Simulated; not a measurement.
# The cluster SiH4O4: a short trajectory

Aim: follow the cluster SiH4O4 for 15 steps with a Langevin thermostat (1000 K) and see how far bonds stretch and how energy moves between motion and potential.

The runs use an electronic-structure code, Gaussian basis; r2SCAN/def2-SVP with rVV10 dispersion.

## Step 1: The geometry

An earlier r2SCAN-D4/def2-SVP relaxation fixed the geometry.

9 atoms, charge 0, spin multiplicity 1.

Atoms are counted from 1 here; the program's logs count them from 0.

Bond lengths: Si1–O2 1.696 Å, Si1–O3 2.078 Å, Si1–O4 1.671 Å, Si1–O5 1.668 Å, Si1–H6 1.468 Å, O3–H8 0.971 Å, O3–H9 0.975 Å, O4–H7 0.966 Å. Angles: O2–Si1–O3 145.5°, O2–Si1–O4 108.4°, O2–Si1–O5 56.3°, O2–Si1–H6 113.0°, O3–Si1–O4 82.5°, O3–Si1–O5 90.0°, O3–Si1–H6 90.5°, O4–Si1–O5 122.9°, O4–Si1–H6 113.7°, O5–Si1–H6 122.9°, Si1–O3–H8 107.9°, Si1–O3–H9 100.1°, H8–O3–H9 106.1°, Si1–O4–H7 111.7°.

## Step 2: Dynamics

File in.yaml:

```yaml
crystal:
  periodic: [false, false, false]
  atoms:
    - {symbol: Si, position_ang: [-0.142203, 0.358291, -0.542350]}
    - {symbol: O, position_ang: [-1.487873, 1.378673, -0.693639]}
    - {symbol: O, position_ang: [0.560179, -1.451437, 0.199450]}
    - {symbol: O, position_ang: [0.859695, 0.980659, 0.642003]}
    - {symbol: O, position_ang: [-1.708941, -0.127593, -0.241757]}
    - {symbol: H, position_ang: [0.537209, 0.112490, -1.820100]}
    - {symbol: H, position_ang: [0.560136, 1.848647, 0.943359]}
    - {symbol: H, position_ang: [-0.203989, -1.960262, 0.516276]}
    - {symbol: H, position_ang: [1.025787, -1.139468, 0.996749]}
basis:
  gaussian: {orbitals: def2-SVP}
hamiltonian: {xc: {name: r2SCAN}, dispersion: rvv10}
md: {timestep: 1 fs, n_steps: 15, ensemble: nvt_langevin, temperature: 1000, initial_velocities: maxwell_boltzmann, friction: 0.01, seed: 488}
scf: {omitted_lower_state_checks: [starts]}
```

Started as:

```console
$ dft run in.yaml --threads 4 --pin off --events-out ev --progress --plain --max-ram 3916MiB
```

Log (excerpt; [...] marks lines left out):

```text
Functional definition: r2SCAN+rVV10
  name "r2SCAN+rVV10"
  cite "Furness, Kaplan, Ning, Perdew & Sun, J. Phys. Chem. Lett. 11, 8208 (2020) doi:10.1021/acs.jpclett.0c02405"
  cite "Furness, Kaplan, Ning, Perdew & Sun, J. Phys. Chem. Lett. 11, 9248 (2020) doi:10.1021/acs.jpclett.0c03077"
  cite "Vydrov & Van Voorhis, J. Chem. Phys. 133, 244103 (2010) doi:10.1063/1.3521275"
  cite "Sabatini, Gorni & de Gironcoli, Phys. Rev. B 87, 041108(R) (2013) doi:10.1103/PhysRevB.87.041108"
  cite "Ning et al., Phys. Rev. B 106, 075422 (2022) doi:10.1103/PhysRevB.106.075422"
  parent "r2scan"
[...]
1000 factors; their error is unknown
[...]
mean field -16114.75600963 eV, -592.2063603798 hartree, gradient 4.0e-5 eV, S^2 0.000000; 0 other end points of the search recorded, 0 dependent functions left out
[...]
reference -16114.75601779 eV, -592.2063606797 hartree; 25, 25 occupied and 69, 69 virtual orbitals, 1000 factors
md step     0: t =     0.00 fs  T =   888.9 K  F+E_penalty+E_count = -16114.75600963 eV  E_kin = 1.034080 eV  (26 SCF iters)
[...]
md step     4: t =     4.00 fs  T =   849.9 K  F+E_penalty+E_count = -16114.61304751 eV  E_kin = 0.988752 eV  (30 SCF iters)
[...]
md step     8: t =     8.00 fs  T =   663.2 K  F+E_penalty+E_count = -16114.41250595 eV  E_kin = 0.771541 eV  (30 SCF iters)
[...]
md step    12: t =    12.00 fs  T =   586.5 K  F+E_penalty+E_count = -16114.30030808 eV  E_kin = 0.682297 eV  (31 SCF iters)
[...]
md step    14: t =    14.00 fs  T =   569.3 K  F+E_penalty+E_count = -16114.27287763 eV  E_kin = 0.662279 eV  (30 SCF iters)
[...]
md step    15: t =    15.00 fs  T =   503.2 K  F+E_penalty+E_count = -16114.21438122 eV  E_kin = 0.585377 eV  (13 SCF iters)
Total energy: -16114.21438957 eV, -592.1864562098 hartree
Atom 0 at    -0.144215     0.314838    -0.467968 Å, force    -0.221948     1.616411     0.265617 eV/Å
Atom 1 at    -1.450158     1.368352    -0.490353 Å, force    -0.671584    -0.360253    -0.174668 eV/Å
Atom 2 at     0.546381    -1.296485     0.089606 Å, force     0.844605    -2.131982     1.453026 eV/Å
Atom 3 at     0.913066     1.039365     0.700944 Å, force    -0.693262     0.698575    -0.683399 eV/Å
Atom 4 at    -1.736255    -0.230829    -0.369878 Å, force     0.321137     0.838737     0.170543 eV/Å
Atom 5 at     0.474110     0.169139    -1.769125 Å, force     0.262877     0.121304    -0.541021 eV/Å
Atom 6 at     0.785687     2.039895     0.743782 Å, force     0.038109    -2.064325    -0.032982 eV/Å
Atom 7 at     0.134533    -2.215814    -0.020311 Å, force     0.654959     1.892127     0.494530 eV/Å
Atom 8 at     0.987663    -1.123071     0.974230 Å, force    -0.534893    -0.610593    -0.951645 eV/Å
Dipole moment:     0.841668    -0.820989     0.411629 e Å
Checks for a lower state left out: starts
```

Wall time 22 s (4 threads of INTEL XEON PLATINUM 8581C at 2.10GHz, shared host).

## Step 3: The trajectory

Step by step, with energies from the first frame:

```csv
time (fs),T (K),potential (meV),Si1–O3 (Å)
0.0,889,0.0,2.078
1.0,895,55.8,2.056
2.0,820,131.9,2.033
3.0,800,134.0,2.009
4.0,850,143.0,1.987
5.0,722,213.8,1.966
6.0,674,296.7,1.948
7.0,666,346.5,1.931
8.0,663,343.5,1.915
9.0,667,337.8,1.901
10.0,575,411.2,1.889
11.0,576,482.4,1.877
12.0,586,455.7,1.865
13.0,628,432.8,1.855
14.0,569,483.1,1.847
15.0,503,541.6,1.840
```

Positions (Å) and forces (eV/Å) at 15.0 fs:

```xyz
9

Si   -0.144    0.315   -0.468   -0.222    1.616    0.266
O    -1.450    1.368   -0.490   -0.672   -0.360   -0.175
O     0.546   -1.296    0.090    0.845   -2.132    1.453
O     0.913    1.039    0.701   -0.693    0.699   -0.683
O    -1.736   -0.231   -0.370    0.321    0.839    0.171
H     0.474    0.169   -1.769    0.263    0.121   -0.541
H     0.786    2.040    0.744    0.038   -2.064   -0.033
H     0.135   -2.216   -0.020    0.655    1.892    0.495
H     0.988   -1.123    0.974   -0.535   -0.611   -0.952
```

## Step 4: Summary of results

| quantity | value |
| --- | --- |
| length | 15 steps of 1.0 fs |
| temperature, first and last frame | 889, 503 K |
| temperature, second half | mean 596 K, from 503 to 667 K |
| swing of the potential | 542 meV |
| range of Si1–O3 | 1.840 to 2.078 Å |

What this shows: From 889 K at the start the temperature swings between 503 and 895 K: with 9 atoms it has no steady value yet; energy flows between kinetic and potential parts, and any thermostat adds or takes heat. The first value differs from the one set because the log counts other degrees of freedom than the draw of velocities did. Si1–O3 swings most, by 0.24 Å; no bond breaks. A run of 15 fs gives no averages.

Hardware: 4 threads of Intel Xeon Platinum 8581C. The machine was shared with other jobs. The program was a development build.
